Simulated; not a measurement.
# AlGaN2: a listed cell, distorted in several ways, part 2 of 2

Aim: see how energy, forces, stress and gap of AlGaN2 answer to moves of single atoms, random distortions, further strains and shifts, distortions that keep the symmetry, other functionals. Nothing is relaxed unless a step says so.

DFT PBE, scalar-relativistic, plane waves, PAW. The steps go on from the part before.

## Step 6: A single atom displaced

Against the listed cell: atom 4 (N) moved by 0.04 Å.

File input.yaml:

```yaml
crystal:
  lattice:
    - [3.1408770487, 0.0, 0.0]
    - [0.0, 3.1408770487, 0.0]
    - [0.0, 0.0, 4.42383794]
  atoms:
    - { symbol: Al, position: [0.5, 0.5, 0.5] }
    - { symbol: Ga, position: [0.0, 0.0, 0.0] }
    - { symbol: "N", position: [0.5, 0.0, 0.73826481] }
    - { symbol: "N", position: [0.0, 0.5, 0.2719073529] }
basis:
  ecutwfc: 420
kpoints:
  mp_grid: { grid: [10, 10, 6] }
hamiltonian:
  xc: pbe
scf:
  occupations: { method: gaussian, width: 0.02 }
output:
  forces: true
  stress: true
  eigenvalues: true
```

The program printed (excerpt; [...] marks lines left out):

```text
Warning: RAYON_NUM_THREADS=1 ignored (pool sized by the plan → 1); use --threads N
[...]
Pseudopotentials: kind: paw
Pseudopotential: Al, paw, valence charge 3, recommended cutoff 420 eV (normal), Al.paw
Pseudopotential: Ga, paw, valence charge 13, recommended cutoff 420 eV (normal), Ga.paw
Pseudopotential: N, paw, valence charge 5, recommended cutoff 420 eV (normal), N.paw
Functional definition: PBE
[...]
Crystal: 4 atoms, lattice volume = 43.642 Å³
Basis set: ecut = 420 eV, 855 PW (Γ), exchange–correlation on 48×48×60 points (8 copies of the dense FFT grid, shifted against one another)
Bands: 17, of which v1, the nominal top of the filled ones, is band 13 counted from 1 (12 counted from 0)
Symmetry: 4 space group operations
Space group: Pmm2 (ITA 25), of the structure as read, at distance tolerance 3.5e-5 Å
k-points: 144 of 600 (time reversal used)
[...]
SCF iter   6: F=-5092.073320 eV  HF=-5092.073320 eV  |F-HF|=4.46e-9  |Δ(HF+E_count)|=   1.14e-7  Δρ=3.30e-6  dr2=1.60e-9  ethr=1.37e-10  ⟨swp⟩=1.8  Hψ=7804  notcnv=0
[...]
SCF converged after 6 iterations
Free energy (F): -5092.073320 eV
[...]
E sigma→0 (E₀):  -5092.073320 eV
Fermi energy:    9.833055 eV
[...]
--- Forces (eV/Å), atoms counted from 1 ---
  atom   1  Al     0.00000000     0.00000000     0.32102991
  atom   2  Ga     0.00000000     0.00000000     0.27766293
  atom   3  N      0.00000000     0.00000000     0.25610143
  atom   4  N      0.00000000     0.00000000    -0.85479189
[...]
--- Stress (GPa, compression-positive) ---
        6.943478       0.000000       0.000000
        0.000000       3.922246       0.000000
        0.000000       0.000000       4.726772
  P = ⅓ Tr σ = 5.1975 GPa (51.975 kbar)
--- Band table (eV; the first three rows and the last of 144) ---
  k-point 0: bands = ["-7.0760", "-5.6541", "-4.6497", "-4.6366", "-4.6004", "-4.4643", "-3.3562", "2.8633", "6.0419", "6.1160", "8.0838", "8.3554", "8.4546", "11.2115", "12.1014", "16.0636", "19.5926"]
[...]
```

Run time: 11 s. Hardware: 1 thread of an Arm CPU, shared host; peak memory 0.39 GiB.

## Step 7: Another functional, on a distorted cell: LDA

The change: strain xx, yy, zz, yz, xz, xy = +0.4, +0.4, +0.4, +0.0, +0.0, +0.0 %.

File input.yaml:

```yaml
crystal:
  lattice:
    - [3.1531892867, 0.0, 0.0]
    - [0.0, 3.1531892867, 0.0]
    - [0.0, 0.0, 4.4411793847]
  atoms:
    - { symbol: Al, position: [0.5, 0.5, 0.5] }
    - { symbol: Ga, position: [0.0, 0.0, 0.0] }
    - { symbol: "N", position: [0.5, 0.0, 0.73826481] }
    - { symbol: "N", position: [0.0, 0.5, 0.26173519] }
basis:
  ecutwfc: 420
kpoints:
  mp_grid: { grid: [10, 10, 6] }
hamiltonian:
  xc: lda
scf:
  occupations: { method: gaussian, width: 0.02 }
output:
  forces: true
  stress: true
  eigenvalues: true
```

The program printed (excerpt; [...] marks lines left out):

```text
Warning: RAYON_NUM_THREADS=1 ignored (pool sized by the plan → 1); use --threads N
[...]
[... 4 set-up lines as earlier in the session ...]
Functional definition: SPW92
[...]
Crystal: 4 atoms, lattice volume = 44.157 Å³
Basis set: ecut = 420 eV, 855 PW (Γ)
Bands: 17, of which v1, the nominal top of the filled ones, is band 13 counted from 1 (12 counted from 0)
[... 2 set-up lines as earlier in the session ...]
k-points: 84 of 600 (time reversal used)
[...]
SCF iter   1: F=—  HF=-4971.871014 eV  |F-HF|=—  |Δ(HF+E_count)|=         —  Δρ=1.14e-2  dr2=5.88e-2  ethr=1.77e-3  ⟨swp⟩=5.9  Hψ=7329  notcnv=0
[...]
SCF iter   6: F=-4971.853636 eV  HF=-4971.853636 eV  |F-HF|=1.11e-8  |Δ(HF+E_count)|=   3.14e-8  Δρ=4.88e-6  dr2=1.57e-8  ethr=3.85e-10  ⟨swp⟩=5.0  Hψ=6457  notcnv=0
[...]
SCF converged after 6 iterations
Free energy (F): -4971.853636 eV
[...]
E sigma→0 (E₀):  -4971.853636 eV
Fermi energy:    9.315171 eV
[...]
--- Forces (eV/Å), atoms counted from 1 ---
  atom   1  Al    -0.00000000     0.00000000     0.00000000
  atom   2  Ga    -0.00000000     0.00000000     0.00000000
  atom   3  N      0.00000000    -0.00000000     0.19377972
  atom   4  N      0.00000000     0.00000000    -0.19377972
[...]
--- Stress (GPa, compression-positive) ---
       -7.036739       0.000000       0.000000
        0.000000      -7.036739       0.000000
        0.000000       0.000000      -7.204940
  P = ⅓ Tr σ = -7.0928 GPa (-70.928 kbar)
--- Band table (eV; the first three rows and the last of 84) ---
  k-point 0: bands = ["-7.3415", "-6.1007", "-5.2018", "-5.2018", "-5.1586", "-5.0111", "-3.6633", "2.3795", "5.6185", "5.6185", "7.6971", "7.9302", "7.9302", "10.7000", "11.4347", "15.3140", "18.9162"]
[...]
```

It took 7.1 s on 1 thread of an Arm CPU, shared host; peak memory 0.35 GiB.

## Step 8: A random distortion, cell strained

What differs from the listed cell: strain xx, yy, zz, yz, xz, xy = +3.5, +5.3, +4.6, -0.2, -0.6, +0.2 %; atoms moved by 0.03 Å root mean square, at most 0.04 Å.

File input.yaml:

```yaml
crystal:
  lattice:
    - [3.249488577, 0.0057163962, -0.0191907588]
    - [0.0057163962, 3.3069352183, -0.0074438786]
    - [-0.0270296498, -0.0104844959, 4.6286173982]
  atoms:
    - { symbol: Al, position: [0.5076284425, 0.502569346, 0.5011867523] }
    - { symbol: Ga, position: [-0.0034640006, -0.0034226109, -0.0010579049] }
    - { symbol: "N", position: [0.4963163155, 0.0040307213, 0.730565613] }
    - { symbol: "N", position: [-0.0004807574, 0.4968225436, 0.2693055396] }
basis:
  ecutwfc: 420
kpoints:
  mp_grid: { grid: [10, 10, 6] }
hamiltonian:
  xc: pbe
scf:
  occupations: { method: gaussian, width: 0.02 }
output:
  forces: true
  stress: true
  eigenvalues: true
  populations: true
```

The program printed (excerpt; [...] marks lines left out):

```text
Warning: RAYON_NUM_THREADS=1 ignored (pool sized by the plan → 1); use --threads N
[...]
[... 5 set-up lines as earlier in the session ...]
[...]
Crystal: 4 atoms, lattice volume = 49.736 Å³
Basis set: ecut = 420 eV, 993 PW (Γ), exchange–correlation on 48×48×64 points (8 copies of the dense FFT grid, shifted against one another)
Bands: 17, of which v1, the nominal top of the filled ones, is band 13 counted from 1 (12 counted from 0)
Symmetry: 1 space group operations
Space group: P1 (ITA 1), of the structure as read, at distance tolerance 3.7e-5 Å
k-points: 304 of 600 (time reversal used)
[...]
Free energy (F): -5091.814580 eV
[...]
E sigma→0 (E₀):  -5091.814580 eV
Fermi energy:    7.768720 eV
[...]
--- Forces (eV/Å), atoms counted from 1 ---
  atom   1  Al    -0.31492489    -0.04330502    -0.06880704
  atom   2  Ga     0.07114771     0.07506499     0.16257351
  atom   3  N      0.10590911    -0.12383049     0.55843967
  atom   4  N      0.13786923     0.09207048    -0.65220723
[...]
--- Stress (GPa, compression-positive) ---
      -12.342400      -0.228025       1.200387
       -0.228025     -17.264021       0.499200
        1.200380       0.499207     -15.506386
  P = ⅓ Tr σ = -15.0376 GPa (-150.376 kbar)
--- Band table (eV; the first three rows and the last of 304) ---
  k-point 0: bands = ["-7.7933", "-6.9593", "-6.3225", "-6.3173", "-6.2848", "-6.2170", "-4.9412", "1.6689", "4.6826", "4.8798", "6.5198", "6.7939", "6.8544", "8.6830", "10.4071", "13.7195", "16.7804"]
[...]
--- Löwdin populations: 4 sites ---
  site symbol       q [e]
     0     Al      1.9395
     1     Ga     12.3116
     2      N      5.8266
     3      N      5.8314
  spilling = 0.003497 (of n_electrons = 26.000000)
```

Wall time 32 s (1 thread of an Arm CPU, shared host); peak memory 0.52 GiB.

By site:

```
atom  Löwdin electrons
 Al1              1.94
 Ga2             12.31
  N3              5.83
  N4              5.83
```

## Step 9: A change within the space group

Against the listed cell: strain xx, yy, zz, yz, xz, xy = +2.1, +2.1, -0.9, +0.0, +0.0, +0.0 %; atoms moved by 0.25 Å root mean square, at most 0.35 Å.

File input.yaml:

```yaml
crystal:
  lattice:
    - [3.2064899702, 0.0, 0.0]
    - [0.0, 3.2064899702, 0.0]
    - [0.0, 0.0, 4.3835367764]
  atoms:
    - { symbol: Al, position: [0.5, 0.5, 0.5] }
    - { symbol: Ga, position: [0.0, 0.0, 0.0] }
    - { symbol: "N", position: [0.5, 0.0, 0.6583447507] }
    - { symbol: "N", position: [0.0, 0.5, 0.3416552493] }
basis:
  ecutwfc: 420
kpoints:
  mp_grid: { grid: [10, 10, 6] }
hamiltonian:
  xc: pbe
scf:
  occupations: { method: gaussian, width: 0.02 }
output:
  forces: true
  stress: true
  eigenvalues: true
```

The program printed (excerpt; [...] marks lines left out):

```text
Warning: RAYON_NUM_THREADS=1 ignored (pool sized by the plan → 1); use --threads N
[...]
[... 5 set-up lines as earlier in the session ...]
[...]
Crystal: 4 atoms, lattice volume = 45.070 Å³
Basis set: ecut = 420 eV, 887 PW (Γ), exchange–correlation on 48×48×60 points (8 copies of the dense FFT grid, shifted against one another)
Bands: 17, of which v1, the nominal top of the filled ones, is band 13 counted from 1 (12 counted from 0)
[... 2 set-up lines as earlier in the session ...]
k-points: 84 of 600 (time reversal used)
[...]
SCF iter   6: F=-5089.602832 eV  HF=-5089.602832 eV  |F-HF|=4.87e-9  |Δ(HF+E_count)|=   2.03e-7  Δρ=4.65e-6  dr2=4.52e-9  ethr=3.85e-10  ⟨swp⟩=5.0  Hψ=6404  notcnv=0
[...]
SCF converged after 6 iterations
Free energy (F): -5089.602832 eV
[...]
E sigma→0 (E₀):  -5089.602832 eV
Fermi energy:    9.019012 eV
[...]
--- Forces (eV/Å), atoms counted from 1 ---
  atom   1  Al     0.00000000     0.00000000     0.00000000
  atom   2  Ga    -0.00000000     0.00000000     0.00000000
  atom   3  N      0.00000000     0.00000000     6.68138478
  atom   4  N      0.00000000     0.00000000    -6.68138478
[...]
--- Stress (GPa, compression-positive) ---
       25.251820       0.000000      -0.000000
        0.000000      25.251820       0.000000
       -0.000000       0.000000      -6.302889
  P = ⅓ Tr σ = 14.7336 GPa (147.336 kbar)
--- Band table (eV; the first three rows and the last of 84) ---
  k-point 0: bands = ["-7.4276", "-5.9684", "-5.5965", "-5.5794", "-5.5794", "-5.5597", "-3.8957", "2.5431", "5.0792", "5.0792", "6.0410", "8.3616", "8.3616", "9.6762", "13.5883", "15.2989", "17.3312"]
[...]
```

It took 7.1 s on 1 thread of an Arm CPU, shared host; peak memory 0.35 GiB.

## Step 10: Summary of results

The summary covers parts 1 to 2.

| step | case | energy (meV/atom) | pressure (GPa) | largest force (eV/Å) | gap on the mesh (eV) |
| --- | --- | --- | --- | --- | --- |
| 2 | a change within the space group | +0.0 | -6.5 | 4.51 | 1.59 |
| 3 | a single atom displaced | -265.3 | 6.6 | 2.87 | 2.69 |
| 4 | a distortion that keeps the symmetry | -32.9 | -1.6 | 4.75 | 1.89 |
| 5 | a change within the space group | -308.7 | 4.7 | 1.04 | 2.81 |
| 6 | a single atom displaced | -314.4 | 5.2 | 0.85 | 2.76 |
| 7 | another functional, on a distorted cell: LDA | n/a | -7.1 | 0.19 | 2.77 |
| 8 | a random distortion, cell strained | -249.7 | -15.0 | 0.67 | 1.83 |
| 9 | a change within the space group | +303.3 | 14.7 | 6.68 | 1.31 |

Energies are counted from step 2, with the smearing taken to zero. Other atoms or functionals have another zero of energy (n/a). 

In words: Among the distorted cells of the listed formula and level the largest force, 6.68 eV/Å, comes in step 9, shared by 2 atoms. Among the distorted cells of the listed formula and level the gap runs from 1.31 eV to 2.81 eV.

The gaps are Kohn-Sham values of a semilocal functional, not quasiparticle or optical gaps. Such gaps usually fall short of the measured ones.
